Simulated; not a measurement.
# AgCl: an energy map of one atom

Aim: for AgCl, map the energy of atom 2 (Cl) over a plane.

Computed with an electronic-structure code (DFT PBE, scalar-relativistic, plane waves, PAW, unless a step's input says otherwise).

## 1. The structure to begin with

The structure is cubic, space group Fm-3m (No. 225). Conventional cell: a = 5.546 Å, b = 5.546 Å, c = 5.546 Å, α = 90.00°, β = 90.00°, γ = 90.00°. Around Ag (site symmetry m-3m) lie 6 Cl at 2.77 Å. Cl (site symmetry m-3m) is surrounded by 6 Ag at 2.77 Å.

Coordinates:

```
CELL_PARAMETERS angstrom
0.00000 2.77315 2.77315
2.77315 0.00000 2.77315
2.77315 2.77315 0.00000
ATOMIC_POSITIONS crystal
Ag 0.50000 0.50000 0.50000
Cl 0.00000 0.00000 0.00000
```

The cell is taken as given, not relaxed at this level.

## 2. The reference cell

Reference values: F = -8670.8912 eV; pressure 1.61 GPa; largest force 0.000 eV/Å; gap on the mesh 0.91 eV. It was computed beforehand with the settings of the runs below.

## 3. Next: an energy map of one atom

Atom 2 (Cl) is moved by p along (1.000, 0.000, 0.000) and q along (0.000, 1.000, 0.000) (Å), all else fixed; its images in the other cells move with it. Points alike by symmetry are run once.

## 4. At p = -0.450, q = -0.450

input.yaml

```yaml
crystal:
  lattice:
    - [0.0, 2.77315, 2.77315]
    - [2.77315, 0.0, 2.77315]
    - [2.77315, 2.77315, 0.0]
  atoms:
    - { symbol: Ag, position: [0.5, 0.5, 0.5] }
    - { symbol: Cl, position: [0.0, 0.0, -0.1622703424] }
basis:
  ecutwfc: 420
kpoints:
  mp_grid: { grid: [8, 8, 8] }
hamiltonian:
  xc: pbe
scf:
  occupations: { method: gaussian, width: 0.05 }
output:
  forces: true
  stress: true
  eigenvalues: true
```

Launch:

```bash
> dft run input.yaml --threads 1 --pin off --max-ram 2560MiB --backend cpu --events-out ev --progress --plain --runs-dir out
```

The log of the run, shortened:

```text
Warning: RAYON_NUM_THREADS=1 ignored (pool sized by the plan → 1); use --threads N
[...]
Pseudopotentials: kind: paw
Pseudopotential: Ag, paw, valence charge 19, recommended cutoff 420 eV (normal), Ag.paw
Pseudopotential: Cl, paw, valence charge 7, recommended cutoff 420 eV (normal), Cl.paw
Functional definition: PBE
[...]
Crystal: 2 atoms, lattice volume = 42.653 Å³
Basis set: ecut = 420 eV, 869 PW (Γ), exchange–correlation on 54×54×54 points (8 copies of the dense FFT grid, shifted against one another)
Bands: 17, of which v1, the nominal top of the filled ones, is band 13 counted from 1 (12 counted from 0)
Symmetry: 4 space group operations
Space group: Imm2 (ITA 44), of the structure as read, at distance tolerance 3.5e-5 Å
k-points: 95 of 512 (time reversal used)
[...]
SCF iter   1: F=—  HF=-8670.591446 eV  |F-HF|=—  |Δ(HF+E_count)|=         —  Δρ=1.12e-3  dr2=3.85e-4  ethr=1.77e-3  ⟨swp⟩=6.1  Hψ=8463  notcnv=0
[...]
SCF iter   6: F=-8670.592015 eV  HF=-8670.592015 eV  |F-HF|=8.36e-9  |Δ(HF+E_count)|=   1.51e-7  Δρ=3.96e-6  dr2=3.45e-9  ethr=1.88e-10  ⟨swp⟩=2.0  Hψ=5702  notcnv=0
[...]
SCF converged after 6 iterations
Free energy (F): -8670.592015 eV
[...]
E sigma→0 (E₀):  -8670.592015 eV
Fermi energy:    8.852738 eV
[...]
--- Forces (eV/Å), atoms counted from 1 ---
  atom   1  Ag    -0.77832621    -0.77832621     0.00000000
  atom   2  Cl     0.77834116     0.77834116     0.00000000
[...]
--- Stress (GPa, compression-positive) ---
       11.682479      -5.061318      -0.000000
       -5.061318      11.682479       0.000000
       -0.000000       0.000000       2.157064
  P = ⅓ Tr σ = 8.5073 GPa (85.073 kbar)
--- Band table (eV; the first three rows and the last of 95) ---
  k-point 0: bands = ["-81.7634", "-45.3246", "-45.3098", "-45.2654", "-7.2852", "3.5747", "4.0175", "4.6114", "5.4532", "5.6001", "6.9431", "7.4388", "7.6688", "9.2983", "17.2928", "17.7940", "18.9361"]
[...]
```

It took 4.6 s on 1 thread of Arm Neoverse V2, shared host; peak memory 0.35 GiB.

## 5. p = -0.450, q = 0.000

Edit input.yaml of step 4 so:

```diff
@@ -7,3 +7,3 @@
     - { symbol: Ag, position: [0.5, 0.5, 0.5] }
-    - { symbol: Cl, position: [0.0, 0.0, -0.1622703424] }
+    - { symbol: Cl, position: [0.0811351712, -0.0811351712, -0.0811351712] }
 basis:
@@ -20 +20,5 @@
   eigenvalues: true
+  write_density: true
+  write_potential: true
+  elf: true
+  volumetric_format: npy
```

Launch:

```bash
> dft run input.yaml --threads 1 --pin off --max-ram 2560MiB --backend cpu --events-out ev --progress --plain --runs-dir out
```

The log of the run, shortened:

```text
[...]
SCF converged after 6 iterations
Free energy (F): -8670.679061 eV
[...]
E sigma→0 (E₀):  -8670.679061 eV
Fermi energy:    8.552037 eV
[...]
--- Forces (eV/Å), atoms counted from 1 ---
  atom   1  Ag    -1.41819635     0.00000000     0.00000000
  atom   2  Cl     1.41818670     0.00000000    -0.00000000
[...]
--- Stress (GPa, compression-positive) ---
       13.984144       0.000000      -0.000000
        0.000000       1.744488       0.000000
        0.000000       0.000000       1.744488
  P = ⅓ Tr σ = 5.8244 GPa (58.244 kbar)
--- Band table (eV; the first three rows and the last of 59) ---
  k-point 0: bands = ["-81.7000", "-45.2809", "-45.2151", "-45.2151", "-7.1763", "3.9632", "4.7129", "4.7129", "5.6428", "5.6878", "6.7111", "6.7111", "7.3240", "9.1295", "18.1494", "18.1494", "18.2446"]
[...]
```

It took 4.1 s on 1 thread of Arm Neoverse V2, shared host; peak memory 0.33 GiB.

The maps below are laid out on this run's own conventional cell (a, b, c = 3.922, 3.922, 5.546 Å).

Density in a lattice plane of the grid's cell (edges 3.92 and 5.55 Å, at 0.000 of the third edge), which holds Ag and Cl.

Ten even steps from '0' (0.02 e/Å³) to '9' (21.11 e/Å³):
```
0000000000000000
0000000000000000
0000000000000000
0000000000000000
0000000000000000
0000000000000000
0000000000000000
3210000000000012
7631000000000136
9741000000000147
7531000000000135
3210000000000012
0000000000000000
0000000000000000
0000000000000000
0000000000000000
0000000000000000
0000000000000000
0000000000000000
0000000000000000
```
Columns run along the first of these edges and rows up along the second, over one cell in 16 and 20 even steps from the bottom left corner. Atoms in the plane (fractional): Ag at (0.00, 0.50), Cl at (0.00, 0.92).

ELF in the same plane.

Ten even steps from ' ' (0.01) to '@' (0.87):
```
==**@@@@@@**::      ::**@@@@@@**
::++%%@@@@**::      ::**@@@@%%++
##%%@@@@%%**::      ::**%%@@@@%%
@@@@@@%%##==..      ..==##%%@@@@
####**++--::          ::--++**##
::::::....              ....::::
----::::....          ....::::--
****++--::..          ..::--++**
%%%%**==--..          ..--==**%%
@@%%##++--..          ..--++##%%
%%##**==::..          ..::==**##
****++--::..          ..::--++**
====--::..              ..::--==
::::....                  ....::
                                
....                          ..
++++==::..              ..::==++
@@@@%%**==..          ..==**%%@@
@@@@@@@@##--..      ..--##@@@@@@
%%@@@@@@%%++::      ::++%%@@@@@@
```
Columns run along the first of these edges and rows up along the second, over one cell in 16 and 20 even steps from the bottom left corner. Atoms in the plane (fractional): Ag at (0.00, 0.50), Cl at (0.00, 0.92).

Both are smooth fields of the valence electrons: close to the nuclei they are not physical.

The highest ELF values outside the cores: 0.87 in the shell around Cl, 0.8 Å from Cl.

## 6. At p = -0.450, q = -0.225

input.yaml

```yaml
crystal:
  lattice:
    - [0.0, 2.77315, 2.77315]
    - [2.77315, 0.0, 2.77315]
    - [2.77315, 2.77315, 0.0]
  atoms:
    - { symbol: Ag, position: [0.5, 0.5, 0.5] }
    - { symbol: Cl, position: [0.0405675856, -0.0405675856, -0.1217027568] }
basis:
  ecutwfc: 420
kpoints:
  mp_grid: { grid: [8, 8, 8] }
hamiltonian:
  xc: pbe
scf:
  occupations: { method: gaussian, width: 0.05 }
output:
  forces: true
  stress: true
  eigenvalues: true
```

Launch:

```bash
> dft run input.yaml --threads 1 --pin off --max-ram 2560MiB --backend cpu --events-out ev --progress --plain --runs-dir out
```

The log of the run, shortened:

```text
Warning: RAYON_NUM_THREADS=1 ignored (pool sized by the plan → 1); use --threads N
[...]
[... 4 set-up lines as earlier in the session ...]
[...]
Crystal: 2 atoms, lattice volume = 42.653 Å³
Basis set: ecut = 420 eV, 869 PW (Γ), exchange–correlation on 54×54×54 points (8 copies of the dense FFT grid, shifted against one another)
Bands: 17, of which v1, the nominal top of the filled ones, is band 13 counted from 1 (12 counted from 0)
Symmetry: 2 space group operations
Space group: Cm (ITA 8), of the structure as read, at distance tolerance 3.5e-5 Å
k-points: 150 of 512 (time reversal used)
[...]
SCF iter   1: F=—  HF=-8670.671952 eV  |F-HF|=—  |Δ(HF+E_count)|=         —  Δρ=1.01e-3  dr2=3.92e-4  ethr=1.77e-3  ⟨swp⟩=6.0  Hψ=13030  notcnv=0
[...]
SCF iter   6: F=-8670.672658 eV  HF=-8670.672658 eV  |F-HF|=1.04e-8  |Δ(HF+E_count)|=   3.20e-7  Δρ=5.36e-6  dr2=1.22e-8  ethr=3.85e-10  ⟨swp⟩=5.3  Hψ=11075  notcnv=0
[...]
SCF converged after 6 iterations
Free energy (F): -8670.672658 eV
[...]
E sigma→0 (E₀):  -8670.672658 eV
Fermi energy:    8.706921 eV
[...]
--- Forces (eV/Å), atoms counted from 1 ---
  atom   1  Ag    -1.26740973    -0.09915118     0.00000000
  atom   2  Cl     1.26735297     0.09914088     0.00000000
[...]
--- Stress (GPa, compression-positive) ---
       13.337182      -2.299274       0.000000
       -2.299274       3.836056       0.000000
        0.000000       0.000000       1.851565
  P = ⅓ Tr σ = 6.3416 GPa (63.416 kbar)
--- Band table (eV; the first three rows and the last of 150) ---
  k-point 0: bands = ["-81.7078", "-45.2826", "-45.2305", "-45.2209", "-7.2004", "3.8968", "4.4655", "4.7062", "5.5824", "5.6444", "6.7780", "7.0035", "7.3981", "9.1624", "17.7057", "18.0518", "18.6719"]
[...]
```

It took 7.4 s on 1 thread of Arm Neoverse V2, shared host; peak memory 0.39 GiB.

## 7. Point p = -0.225, q = 0.000

Edit input.yaml of step 6 so:

```diff
@@ -7,3 +7,3 @@
     - { symbol: Ag, position: [0.5, 0.5, 0.5] }
-    - { symbol: Cl, position: [0.0405675856, -0.0405675856, -0.1217027568] }
+    - { symbol: Cl, position: [0.0405675856, -0.0405675856, -0.0405675856] }
 basis:
@@ -20 +20,5 @@
   eigenvalues: true
+  write_density: true
+  write_potential: true
+  elf: true
+  volumetric_format: npy
```

Launch:

```bash
> dft run input.yaml --threads 1 --pin off --max-ram 2560MiB --backend cpu --events-out ev --progress --plain --runs-dir out
```

The log of the run, shortened:

```text
[...]
SCF converged after 6 iterations
Free energy (F): -8670.856716 eV
[...]
E sigma→0 (E₀):  -8670.856716 eV
Fermi energy:    8.549553 eV
[...]
--- Forces (eV/Å), atoms counted from 1 ---
  atom   1  Ag    -0.35718066     0.00000000     0.00000000
  atom   2  Cl     0.35717227     0.00000000     0.00000000
[...]
--- Stress (GPa, compression-positive) ---
        4.176412       0.000000       0.000000
        0.000000       1.639007       0.000000
        0.000000       0.000000       1.639007
  P = ⅓ Tr σ = 2.4848 GPa (24.848 kbar)
--- Band table (eV; the first three rows and the last of 59) ---
  k-point 0: bands = ["-81.6134", "-45.1580", "-45.1458", "-45.1458", "-7.0738", "4.8748", "5.2400", "5.2400", "5.6629", "5.7052", "6.2101", "6.2101", "6.5766", "9.0349", "18.5983", "18.5983", "18.6212"]
[...]
```

Wall time 3.9 s (1 thread of Arm Neoverse V2, shared host); peak memory 0.33 GiB.

The maps below are laid out on this run's own conventional cell (a, b, c = 3.922, 3.922, 5.546 Å).

Density in a lattice plane of the grid's cell (edges 3.92 and 5.55 Å, at 0.000 of the third edge), which holds Ag and Cl.

Ten even steps from ' ' (0.00 e/Å³) to '@' (21.09 e/Å³):
```
                                
                                
                                
                                
                                
                                
                                
--::..                      ..::
##**--..                  ..--**
@@##==..                  ..==##
##**--..                  ..--++
--::..                      ..::
                                
                                
                                
                                
                                
                                
                                
                                
```
Columns run along the first of these edges and rows up along the second, over one cell in 16 and 20 even steps from the bottom left corner. Atoms in the plane (fractional): Ag at (0.00, 0.50), Cl at (0.00, 0.96).

ELF in the same plane.

Values, 12 rows by 8 columns:
```
0.43 0.80 0.80 0.24 0.03 0.24 0.80 0.80
0.85 0.84 0.64 0.14 0.02 0.14 0.64 0.84
0.36 0.31 0.16 0.04 0.01 0.04 0.16 0.30
0.28 0.21 0.12 0.04 0.02 0.04 0.12 0.21
0.65 0.51 0.23 0.07 0.03 0.07 0.23 0.51
0.87 0.63 0.29 0.08 0.04 0.08 0.29 0.63
0.64 0.51 0.22 0.06 0.03 0.06 0.21 0.51
0.34 0.25 0.11 0.04 0.02 0.04 0.11 0.25
0.08 0.07 0.04 0.02 0.01 0.02 0.04 0.07
0.61 0.51 0.23 0.04 0.02 0.04 0.23 0.51
0.86 0.85 0.66 0.13 0.03 0.13 0.66 0.85
0.42 0.81 0.81 0.23 0.03 0.23 0.81 0.81
```
Columns run along the first of these edges and rows up along the second, over one cell in 8 and 12 even steps from the bottom left corner. Atoms in the plane (fractional): Ag at (0.00, 0.50), Cl at (0.00, 0.96).

Both are smooth fields of the valence electrons: close to the nuclei they are not physical.

The highest ELF values outside the cores: 0.87 in the shell around Cl, 0.7 Å from Cl.

## 8. At p = -0.225, q = -0.225

Edit input.yaml of step 7 so:

```diff
@@ -7,3 +7,3 @@
     - { symbol: Ag, position: [0.5, 0.5, 0.5] }
-    - { symbol: Cl, position: [0.0405675856, -0.0405675856, -0.0405675856] }
+    - { symbol: Cl, position: [0.0, 0.0, -0.0811351712] }
 basis:
```

Launch:

```bash
> dft run input.yaml --threads 1 --pin off --max-ram 2560MiB --backend cpu --events-out ev --progress --plain --runs-dir out
```

The log of the run:

```text
Warning: RAYON_NUM_THREADS=1 ignored (pool sized by the plan → 1); use --threads N
Engine: dft, aarch64-unknown-linux-gnu
[... 4 set-up lines as earlier in the session ...]
  parameter kappa = 0.804
  parameter beta = 0.06672455060314922
  exchange = pbe_x(kappa = kappa, mu = beta*pi^2/3)
  correlation = pbe_c(beta = beta)
Crystal: 2 atoms, lattice volume = 42.653 Å³
Basis set: ecut = 420 eV, 869 PW (Γ), exchange–correlation on 54×54×54 points (8 copies of the dense FFT grid, shifted against one another)
Bands: 17, of which v1, the nominal top of the filled ones, is band 13 counted from 1 (12 counted from 0)
[... 2 set-up lines as earlier in the session ...]
k-points: 95 of 512 (time reversal used)
Non-local potential: Ag, projectors of the file, l = 0: 3, l = 1: 2, l = 2: 2, l = 3: 1
Non-local potential: Cl, projectors of the file, l = 0: 2, l = 1: 2, l = 2: 2
PAW form: soft (Blöchl's): semilocal exchange-correlation on the pseudo side does not see the compensation charge
PAW one-centre angular grid: Ag, 590 points (default); XC on 64 Gauss nodes
PAW one-centre angular grid: Cl, 110 points (default); XC on 64 Gauss nodes
Initial density: superposition of atomic densities (neutral atoms: chi_scale 0, normalization atom), corrected by the library's trained network
Initial wavefunctions: pseudopotential atomic-orbital guess
Functional: x = pbe(κ = 0.804, μ = 0.2195149727645171), c = pbe(β = 0.06672455060314922)
SCF iter   1: F=—  HF=-8670.827353 eV  |F-HF|=—  |Δ(HF+E_count)|=         —  Δρ=8.65e-4  dr2=2.84e-4  ethr=1.77e-3  ⟨swp⟩=5.7  Hψ=7817  notcnv=0
preconditioner: auto → none  [insulator: Δε(μ)=0.851 eV  Ē_g=11.017 eV  σ=0.050 eV  W_gap=1.00  n_scr=14 (ndim 8)  ℏωp=24.1 eV  f_vac=0.032  D(μ)=0.00/eV (n_scr^D=0)  ε∞_Penn≈5.8]
SCF iter   2: F=—  HF=-8670.828221 eV  |F-HF|=—  |Δ(HF+E_count)|=   8.67e-4  Δρ=3.80e-4  dr2=3.41e-5  ethr=1.09e-6  ⟨swp⟩=3.0  Hψ=4221  notcnv=0
SCF iter   3: F=—  HF=-8670.828242 eV  |F-HF|=—  |Δ(HF+E_count)|=   2.15e-5  Δρ=1.84e-4  dr2=6.78e-6  ethr=1.31e-7  ⟨swp⟩=2.0  Hψ=2375  notcnv=0
SCF iter   4: F=—  HF=-8670.828252 eV  |F-HF|=—  |Δ(HF+E_count)|=   1.00e-5  Δρ=7.85e-5  dr2=1.63e-6  ethr=2.61e-8  ⟨swp⟩=2.0  Hψ=2375  notcnv=0
SCF iter   5: F=—  HF=-8670.828254 eV  |F-HF|=—  |Δ(HF+E_count)|=   2.22e-6  Δρ=2.27e-5  dr2=1.25e-7  ethr=6.26e-9  ⟨swp⟩=2.0  Hψ=2379  notcnv=0
SCF iter   6: F=-8670.828254 eV  HF=-8670.828254 eV  |F-HF|=6.76e-9  |Δ(HF+E_count)|=   2.26e-7  Δρ=4.37e-6  dr2=6.29e-9  ethr=3.85e-10  ⟨swp⟩=9.1  Hψ=10694  notcnv=0
SCF 1 converged in 6 iterations: F = -8670.828254 eV  dr2 = 6.29e-9
SCF converged after 6 iterations
Free energy (F): -8670.828254 eV
Harris-Foulkes:  -8670.828254 eV  (|F-HF|=6.76e-9)
Internal energy: -8670.828254 eV  (E = F + TS)
E sigma→0 (E₀):  -8670.828254 eV
Fermi energy:    8.629400 eV
--- Per-component energies (eV) ---
  E_band       = -359.433207
  E_kinetic    = 689.908601
  E_local      = -3228.566171  (includes V_loc(G=0)·N_el)
  E_nonlocal   = 112.492195
  E_hartree    = 1417.481577
  E_xc         = -290.331845
  E_vxc        = -354.656025  (∫ρ·V_xc dr)
  E_paw        = -4564.726989  (= ΣΔE_a)
  E_vpaw       = -413.577899  (= ΣTr[D̂ρ^β])
  E_aug_tail   = 0.000403  (compensation charges beyond the density's cutoff)
  E_ewald      = -2807.086027
  E_smearing   = -0.000000  (= −TS)
  E_closure    = -0.000000  (closes the sum)
  Σ components = -8670.828254   (vs F -8670.828254, Δ=0.00e0)
--- Forces (eV/Å), atoms counted from 1 ---
  atom   1  Ag    -0.30107742    -0.30107742     0.00000000
  atom   2  Cl     0.30106194     0.30106194     0.00000000
  max |Σ_I F_I| component: 1.55e-5 eV/Å
--- Stress (GPa, compression-positive) ---
        4.070735      -0.926375      -0.000000
       -0.926375       4.070735       0.000000
        0.000000       0.000000       1.688676
  P = ⅓ Tr σ = 3.2767 GPa (32.767 kbar)
--- Band table (eV; the first three rows and the last of 95) ---
  k-point 0: bands = ["-81.6289", "-45.1706", "-45.1676", "-45.1577", "-7.1027", "4.6722", "4.8481", "5.0956", "5.6201", "5.6658", "6.4006", "6.6432", "6.7588", "9.0581", "18.1721", "18.4369", "18.8308"]
  k-point 1: bands = ["-81.6289", "-45.1709", "-45.1677", "-45.1579", "-7.0444", "4.4742", "4.4753", "4.9371", "5.6634", "5.6908", "6.1704", "6.9320", "7.0261", "9.7714", "17.2393", "18.1475", "18.5136"]
  k-point 2: bands = ["-81.6288", "-45.1717", "-45.1679", "-45.1583", "-6.8982", "3.7602", "4.1073", "4.4378", "5.7848", "5.7992", "6.1468", "7.4422", "7.5564", "11.0682", "15.7776", "17.1679", "17.2684"]
  k-point 94: bands = ["-81.6288", "-45.1718", "-45.1688", "-45.1604", "-6.6534", "3.7813", "4.4214", "4.4405", "5.9823", "6.1115", "6.1155", "6.2118", "6.4007", "10.5760", "15.6909", "16.7508", "19.7338"]
```

Wall time 6.3 s (1 thread of Arm Neoverse V2, shared host); peak memory 0.35 GiB.

The maps below are laid out on this run's own conventional cell (a, b, c = 3.922, 5.546, 3.922 Å).

Density in a lattice plane of the grid's cell (edges 3.92 and 3.92 Å, at 0.000 of the third edge), which holds Ag and Cl.

Values in e/Å³, 12 rows by 12 columns:
```
-0.09  1.23  1.51  0.58  0.20  0.09  0.07  0.09  0.20  0.58  1.51  1.23
 1.16  1.65  1.31  0.52  0.23  0.17  0.17  0.17  0.23  0.52  1.31  1.65
 1.53  1.28  0.76  0.39  0.35  0.52  0.67  0.52  0.35  0.39  0.76  1.28
 0.60  0.51  0.37  0.38  1.09  3.20  4.82  3.20  1.09  0.38  0.37  0.51
 0.19  0.19  0.22  0.53  3.20  9.72 14.31  9.72  3.20  0.53  0.22  0.19
 0.07  0.09  0.18  0.66  4.82 14.31 21.11 14.31  4.82  0.66  0.18  0.09
 0.05  0.06  0.14  0.50  3.20  9.67 14.28  9.67  3.20  0.50  0.14  0.06
 0.07  0.08  0.11  0.27  1.07  3.20  4.82  3.20  1.07  0.27  0.11  0.08
 0.18  0.16  0.14  0.15  0.27  0.50  0.66  0.50  0.27  0.15  0.14  0.16
 0.62  0.51  0.31  0.17  0.13  0.14  0.16  0.14  0.13  0.17  0.31  0.51
 1.53  1.30  0.74  0.29  0.13  0.07  0.06  0.07  0.13  0.29  0.74  1.30
 1.17  1.68  1.31  0.48  0.17  0.07  0.05  0.07  0.17  0.48  1.31  1.68
```
Columns run along the first of these edges and rows up along the second, over one cell in 12 and 12 even steps from the bottom left corner. Atoms in the plane (fractional): Ag at (0.50, 0.50), Cl at (1.00, 0.92).

ELF in the same plane.

Ten even steps from '0' (0.03) to '9' (0.87):
```
246899974200000247999864
236899974100000147999863
568999852100000125899986
889998631111111113689998
999986311122322111368999
999863112344444321136899
887531123456665432113578
654211134667776643111245
221101245678987654210112
000001245789998754210000
000011245678987654211000
000001235667776653210000
000001124556665542110000
111000012344444321000011
554210001122322110001245
887642000011111000024678
999975210000000001257999
999998631000000013689999
999999853100000135899999
678999974200000247999987
```
Columns run along the first of these edges and rows up along the second, over one cell in 24 and 20 even steps from the bottom left corner. Atoms in the plane (fractional): Ag at (0.50, 0.50), Cl at (1.00, 0.92).

Both are smooth fields of the valence electrons: close to the nuclei they are not physical.

Maxima of ELF outside the ion cores: 0.87 in the shell around Cl, 0.7 Å from Cl.

## 9. The scan collected

Energy above the undisturbed cell in eV/cell; points alike by symmetry are filled in, and a dash was not computed:

| p \ q | -0.450 | -0.225 | 0.000 | 0.225 | 0.450 |
| --- | --- | --- | --- | --- | --- |
| -0.450 | 0.299 | 0.219 | 0.212 | 0.219 | 0.299 |
| -0.225 | 0.219 | 0.063 | 0.034 | 0.063 | 0.219 |
| 0.000 | 0.212 | 0.034 | 0.000 | 0.034 | 0.212 |
| 0.225 | 0.219 | 0.063 | 0.034 | 0.063 | 0.219 |
| 0.450 | 0.299 | 0.219 | 0.212 | 0.219 | 0.299 |

Pressure in GPa:

```
 p \ q  -0.450  -0.225  0.000  0.225  0.450
-0.450     8.5     6.3    5.8    6.3    8.5
-0.225     6.3     3.3    2.5    3.3    6.3
 0.000     5.8     2.5    1.6    2.5    5.8
 0.225     6.3     3.3    2.5    3.3    6.3
 0.450     8.5     6.3    5.8    6.3    8.5
```

Gap on the mesh in eV:

| p \ q | -0.450 | -0.225 | 0.000 | 0.225 | 0.450 |
| --- | --- | --- | --- | --- | --- |
| -0.450 | 0.89 | 0.91 | 1.16 | 0.91 | 0.89 |
| -0.225 | 0.91 | 0.86 | 0.97 | 0.86 | 0.91 |
| 0.000 | 1.16 | 0.97 | 0.91 | 0.97 | 1.16 |
| 0.225 | 0.91 | 0.86 | 0.97 | 0.86 | 0.91 |
| 0.450 | 0.89 | 0.91 | 1.16 | 0.91 | 0.89 |

## 10. What came out

| quantity | value |
| --- | --- |
| highest point | 0.299 eV/cell at (p, q) = (-0.450, -0.450) |
| lowest point away from the origin | 0.034 eV/cell at (-0.225, 0.000) |

In words: No computed point lies below the origin. The gap on the mesh runs from 0.86 to 1.16 eV over the map.

The gaps are Kohn-Sham values of a semilocal functional, not quasiparticle or optical gaps. Such gaps usually fall short of the measured ones.
